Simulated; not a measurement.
# GeO− (quartet): correlated methods under varied settings

What do other methods and options give for GeO− (quartet) at this geometry, and how long do they take?

Computed with an electronic-structure code, Gaussian basis. Level: the settings change from run to run.

13 further runs of the same task are left out: 1 for a mislabelled method, 5 that didn't finish, 7 set aside as unsound or not needed.

### 1 The geometry

The geometry is a PBE0/def2-TZVPD stationary point (not a proven minimum) of the parent state, kept for this charge and spin. No spin-orbit coupling is included. The filled d shell of Ge may be among the frozen orbitals whatever the setting's name suggests; the logs give the count.

2 atoms, charge -1, spin multiplicity 4.

Atoms are counted from 1 here; the program's logs count them from 0.

Bond lengths: Ge1–O2 1.686 Å.

Coordinates:

```xyz
2

Ge    0.0000    0.0000    0.0000
O     0.0000    0.0000    1.6858
```

### 2 CISD/def2-TZVP

in.yaml

```yaml
crystal:
  periodic: [false, false, false]
  atoms:
    - {symbol: Ge, position_ang: [0.000000, 0.000000, 0.000000]}
    - {symbol: O, position_ang: [0.000000, 0.000000, 1.685800]}
basis:
  gaussian: {orbitals: def2-TZVP, point_charges: [{charge: 0.50, position_ang: [3.182, -0.212, -0.671]}]}
total_charge: -1
magnetization: {spin_polarized: false, initial_magnetization: 3}
correlation: {active_space: {ras: {orbitals: [4, 3, 57], electrons: 11, max_holes: 2, max_particles: 2}, fixed_orbitals: true}}
```

The run is started by

```
$ dft run in.yaml --threads 1 --pin off --events-out ev --progress --plain --max-ram 2393MiB
```

The program printed:

```text
Functional definition: HF
  name "HF"
  cite "Fock, Z. Phys. 61, 126 (1930) doi:10.1007/BF01340294"
  parent pbe
  exchange = exact_x
  correlation = 0
525 factors; integrals over basis functions are off by at most 1.3e-3 eV
mean field evaluation 1: about -58508.5824 eV, gradient 2.5e1 eV
mean field evaluation 2: about -58508.5883 eV, gradient 2.5e1 eV
mean field evaluation 4: about -58510.6250 eV, gradient 3.5e0 eV
mean field evaluation 8: about -58510.6879 eV, gradient 6.3e-1 eV
mean field evaluation 16: about -58511.4015 eV, gradient 5.9e-1 eV
mean field evaluation 32: about -58511.4447 eV, gradient 8.5e-3 eV
mean field evaluation 64: about -58511.3061 eV, gradient 1.2e0 eV
mean field evaluation 96: about -58511.4447 eV, gradient 3.6e-2 eV
mean field evaluation 128: about -58511.4049 eV, gradient 1.5e0 eV
mean field -58511.44474407 eV, -2150.2559338628 hartree, gradient 4.0e-8 eV, S^2 3.750000; 11 other end points of the search recorded, 0 dependent functions left out
reference -58511.44474407 eV, -2150.2559338628 hartree; 22, 19 occupied and 57, 60 virtual orbitals, 525 factors
state -58518.79940262 eV, -2150.5262125794 hartree
Total energy: -58518.79940262 eV, -2150.5262125794 hartree
```

Run time: 52 s. Hardware: 1 thread of Arm Neoverse V1, shared host; peak memory 0.32 GiB.

From the report: 692,524 determinants.

### 3 CCSD(T) on UHF/aug-cc-pVDZ

in.yaml

```yaml
crystal:
  periodic: [false, false, false]
  atoms:
    - {symbol: Ge, position_ang: [0.000000, 0.000000, 0.000000]}
    - {symbol: O, position_ang: [0.000000, 0.000000, 1.685800]}
basis:
  gaussian: {orbitals: aug-cc-pVDZ}
total_charge: -1
magnetization: {spin_polarized: true, initial_magnetization: 3}
correlation: {method: ccsd_t, electrons: valence}
```

Launched as before.

The program printed (excerpt; [...] marks lines left out):

```text
Functional definition: HF
  name "HF"
  cite "Fock, Z. Phys. 61, 126 (1930) doi:10.1007/BF01340294"
  parent pbe
[...]
629 factors; integrals over basis functions are off by at most 1.0e-3 eV
[...]
mean field -58508.29969977 eV, -2150.1403556165 hartree, gradient 2.1e-6 eV, S^2 3.788897; 20 other end points of the search recorded, 0 dependent functions left out
determinant -58508.29969977 eV, -2150.1403556165 hartree, with singles and doubles -58515.31143738 eV, -2150.3980322212 hartree
determinant -58507.68164067 eV, -2150.1176423637 hartree, with singles and doubles -58515.52193502 eV, -2150.4057678667 hartree
determinant -58506.73282910 eV, -2150.0827741815 hartree, with singles and doubles -58513.77552689 eV, -2150.3415885516 hartree
determinant -58506.40280160 eV, -2150.0706458946 hartree, with singles and doubles -58513.44973512 eV, -2150.3296159249 hartree
[...]
determinant -58505.57774132 eV, -2150.0403254885 hartree, with singles and doubles -58512.59363725 eV, -2150.2981549084 hartree
determinant -58505.26486181 eV, -2150.0288273787 hartree, with singles and doubles -58512.88610007 eV, -2150.3089027190 hartree
determinant -58508.29969977 eV, -2150.1403556165 hartree, with singles and doubles -58515.31278269 eV, -2150.3980816603 hartree
determinant -58507.68164067 eV, -2150.1176423637 hartree, with singles and doubles -58515.52756649 eV, -2150.4059748193 hartree
10 core orbitals not correlated: weight in the atoms' cores, before any rotation towards them, 1.000 or more for the frozen orbitals, at most 0.000 for the correlated occupied ones
reference -58507.68164067 eV, -2150.1176423637 hartree; 12, 9 occupied and 37, 40 virtual orbitals, 629 factors
second order -7.33884910 eV of doubles, -0.00000000 eV of singles
cycle   1  -7.84592682 eV  change   -1.0e-6 eV  update   2.8e-6
perturbative correction -0.32706366 eV, -0.0120193679 hartree
Total energy: -58515.85463116 eV, -2150.4179942243 hartree
```

It took 41 s on 1 thread of Arm Neoverse V1, shared host.

From the report: ⟨S²⟩ of the determinant 3.796 (pure quartet: 3.75); correlation -8.1730 eV; T1 0.031; largest double amplitude 0.04.

### 4 CCSD(T) on ROHF/def2-SVP

in.yaml

```yaml
crystal:
  periodic: [false, false, false]
  atoms:
    - {symbol: Ge, position_ang: [0.000000, 0.000000, 0.000000]}
    - {symbol: O, position_ang: [0.000000, 0.000000, 1.685800]}
basis:
  gaussian: {orbitals: def2-SVP}
total_charge: -1
magnetization: {spin_polarized: false, initial_magnetization: 3}
hamiltonian: {pseudopotentials: {relativity: none}}
correlation: {method: ccsd_t, electrons: outside_noble_gas}
```

Launched as before.

The program printed (excerpt; [...] marks lines left out):

```text
Functional definition: HF
  name "HF"
  cite "Fock, Z. Phys. 61, 126 (1930) doi:10.1007/BF01340294"
  parent pbe
[...]
444 factors; integrals over basis functions are off by at most 1.2e-3 eV
[...]
mean field -58499.12866297 eV, -2149.8033262305 hartree, gradient 1.2e-6 eV, S^2 3.750000; 13 other end points of the search recorded, 0 dependent functions left out
[...]
determinant -58499.12866297 eV, -2149.8033262305 hartree, with singles and doubles -58505.27593755 eV, -2150.0292344045 hartree
determinant -58498.28553101 eV, -2149.7723417026 hartree, with singles and doubles -58505.21493167 eV, -2150.0269924798 hartree
determinant -58495.79236658 eV, -2149.6807195996 hartree, with singles and doubles -58502.15047863 eV, -2149.9143759077 hartree
determinant -58494.73251142 eV, -2149.6417706409 hartree, with singles and doubles -58501.86488586 eV, -2149.9038805670 hartree
determinant -58499.12866297 eV, -2149.8033262305 hartree, with singles and doubles -58505.27620127 eV, -2150.0292440963 hartree
determinant -58498.28553101 eV, -2149.7723417026 hartree, with singles and doubles -58505.21737630 eV, -2150.0270823186 hartree
[...]
15 core orbitals not correlated: weight in the atoms' cores, before any rotation towards them, 0.981 or more for the frozen orbitals, at most 0.017 for the correlated occupied ones
reference -58498.28553101 eV, -2149.7723417026 hartree; 7, 4 occupied and 24, 27 virtual orbitals, 444 factors
second order -6.08926582 eV of doubles, -0.15030165 eV of singles
cycle   1  -6.93184649 eV  change   -1.2e-6 eV  update   2.0e-6
perturbative correction -0.20419710 eV, -0.0075041050 hartree
Total energy: -58505.42157460 eV, -2150.0345864676 hartree
```

Run time: 8 s. Hardware: 1 thread of Arm Neoverse V1, shared host.

From the report: correlation -7.1360 eV; T1 0.065; largest double amplitude 0.07.

### 5 BCCD(T) on UHF/cc-pVDZ

in.yaml

```yaml
crystal:
  periodic: [false, false, false]
  atoms:
    - {symbol: Ge, position_ang: [0.000000, 0.000000, 0.000000]}
    - {symbol: O, position_ang: [0.000000, 0.000000, 1.685800]}
basis:
  gaussian: {orbitals: cc-pVDZ}
total_charge: -1
magnetization: {spin_polarized: true, initial_magnetization: 3}
correlation: {method: bccd_t, electrons: all, diis_vectors: 12}
accuracy: high
output: {forces: true}
```

Launched as before.

The program printed (excerpt; [...] marks lines left out):

```text
Functional definition: HF
  name "HF"
  cite "Fock, Z. Phys. 61, 126 (1930) doi:10.1007/BF01340294"
  parent pbe
[...]
754 factors; integrals over basis functions are off by at most 4.6e-9 eV
[...]
mean field -58507.47184634 eV, -2150.1099325642 hartree, gradient 3.4e-8 eV, S^2 3.788013; 11 other end points of the search recorded, 0 dependent functions left out
determinant -58507.47184634 eV, -2150.1099325642 hartree, with singles and doubles -58514.07268771 eV, -2150.3525090103 hartree
determinant -58506.71305958 eV, -2150.0820476650 hartree, with singles and doubles -58514.06994747 eV, -2150.3524083084 hartree
determinant -58504.05205292 eV, -2149.9842574740 hartree, with singles and doubles -58510.92023368 eV, -2150.2366584617 hartree
determinant -58507.47184634 eV, -2150.1099325642 hartree, with singles and doubles -58514.07299351 eV, -2150.3525202484 hartree
determinant -58506.71305958 eV, -2150.0820476650 hartree, with singles and doubles -58514.07201348 eV, -2150.3524842330 hartree
[...]
reference -58506.71305958 eV, -2150.0820476650 hartree; 22, 19 occupied and 19, 22 virtual orbitals, 754 factors
second order -6.75868110 eV of doubles, -0.00000000 eV of singles
cycle   1  -7.28351224 eV  change    7.5e-2 eV  update   2.3e-2
[...]
cycle  21  -7.29851908 eV  change   8.1e-10 eV  update   4.6e-9
perturbative correction -0.29626514 eV, -0.0108875432 hartree
[...]
Total energy: -58514.30784380 eV, -2150.3611508371 hartree
Atom 0 at     0.000000     0.000000     0.000000 Å, force    -0.000000     0.000000    -3.959489 eV/Å
Atom 1 at     0.000000     0.000000     1.685800 Å, force     0.000000    -0.000000     3.959489 eV/Å
Dipole moment:     0.000000    -0.000000    -0.328455 e Å
```

It took 80 s on 1 thread of Arm Neoverse V1, shared host; peak memory 0.5 GiB.

From the report: ⟨S²⟩ of the determinant 3.778 (pure quartet: 3.75); correlation -7.5948 eV; largest double amplitude 0.06.

### 6 BCCD on UHF/aug-cc-pVDZ

in.yaml

```yaml
crystal:
  periodic: [false, false, false]
  atoms:
    - {symbol: Ge, position_ang: [0.000000, 0.000000, 0.000000]}
    - {symbol: O, position_ang: [0.000000, 0.000000, 1.685800]}
basis:
  gaussian: {orbitals: aug-cc-pVDZ}
total_charge: -1
magnetization: {spin_polarized: true, initial_magnetization: 3}
hamiltonian: {pseudopotentials: {relativity: none}}
correlation: {method: bccd, electrons: outside_noble_gas}
```

The command is unchanged.

The program printed (excerpt; [...] marks lines left out):

```text
Functional definition: HF
  name "HF"
  cite "Fock, Z. Phys. 61, 126 (1930) doi:10.1007/BF01340294"
  parent pbe
[...]
629 factors; integrals over basis functions are off by at most 1.0e-3 eV
[...]
mean field -58508.29969977 eV, -2150.1403556165 hartree, gradient 2.1e-6 eV, S^2 3.788897; 20 other end points of the search recorded, 0 dependent functions left out
determinant -58508.29969977 eV, -2150.1403556165 hartree, with singles and doubles -58514.77938058 eV, -2150.3784794942 hartree
determinant -58507.68164067 eV, -2150.1176423637 hartree, with singles and doubles -58515.00016090 eV, -2150.3865930214 hartree
determinant -58506.73282910 eV, -2150.0827741815 hartree, with singles and doubles -58513.25311192 eV, -2150.3223901555 hartree
determinant -58506.40280160 eV, -2150.0706458946 hartree, with singles and doubles -58512.92918979 eV, -2150.3104862368 hartree
[...]
determinant -58505.57774132 eV, -2150.0403254885 hartree, with singles and doubles -58512.06749027 eV, -2150.2788193635 hartree
determinant -58505.26486181 eV, -2150.0288273787 hartree, with singles and doubles -58512.36701103 eV, -2150.2898265487 hartree
determinant -58508.29969977 eV, -2150.1403556165 hartree, with singles and doubles -58514.78069501 eV, -2150.3785277987 hartree
determinant -58507.68164067 eV, -2150.1176423637 hartree, with singles and doubles -58515.00558102 eV, -2150.3867922071 hartree
15 core orbitals not correlated: weight in the atoms' cores, before any rotation towards them, 0.983 or more for the frozen orbitals, at most 0.016 for the correlated occupied ones
reference -58507.68164067 eV, -2150.1176423637 hartree; 7, 4 occupied and 37, 40 virtual orbitals, 629 factors
second order -6.79760636 eV of doubles, -0.00000000 eV of singles
cycle   1  -7.22935085 eV  change    9.5e-2 eV  update   2.2e-2
[...]
cycle  12  -7.25530178 eV  change   -1.4e-6 eV  update   6.4e-6
Total energy: -58514.93694246 eV, -2150.3842697864 hartree
```

Run time: 24 s. Hardware: 1 thread of Arm Neoverse V1, shared host.

From the report: ⟨S²⟩ of the determinant 3.796 (pure quartet: 3.75); correlation -7.2553 eV; largest double amplitude 0.04.

### 7 All runs side by side

```
                                 level         correlated  functions  energy (eV)  time
CISD/def2-TZVP (beside a point charge)  outside noble gas         79  -58518.7994  52 s
            CCSD(T) on UHF/aug-cc-pVDZ            valence         59  -58515.8546  41 s
              CCSD(T) on ROHF/def2-SVP  outside noble gas         46  -58505.4216   8 s
                BCCD(T) on UHF/cc-pVDZ                all         41  -58514.3078  80 s
               BCCD on UHF/aug-cc-pVDZ  outside noble gas         59  -58514.9369  24 s
```

### 8 Summary of results

| quantity | value |
| --- | --- |
| runs | 5 |
| quickest | CCSD(T) on ROHF/def2-SVP, 8 s |
| slowest | BCCD(T) on UHF/cc-pVDZ, 80 s |

What this shows: Total energies in different bases, with other cores or another treatment of relativity can't be set against each other. BCCD(T) on UHF/cc-pVDZ took 10 times as long as CCSD(T) on ROHF/def2-SVP; the jobs differ in more than the method.
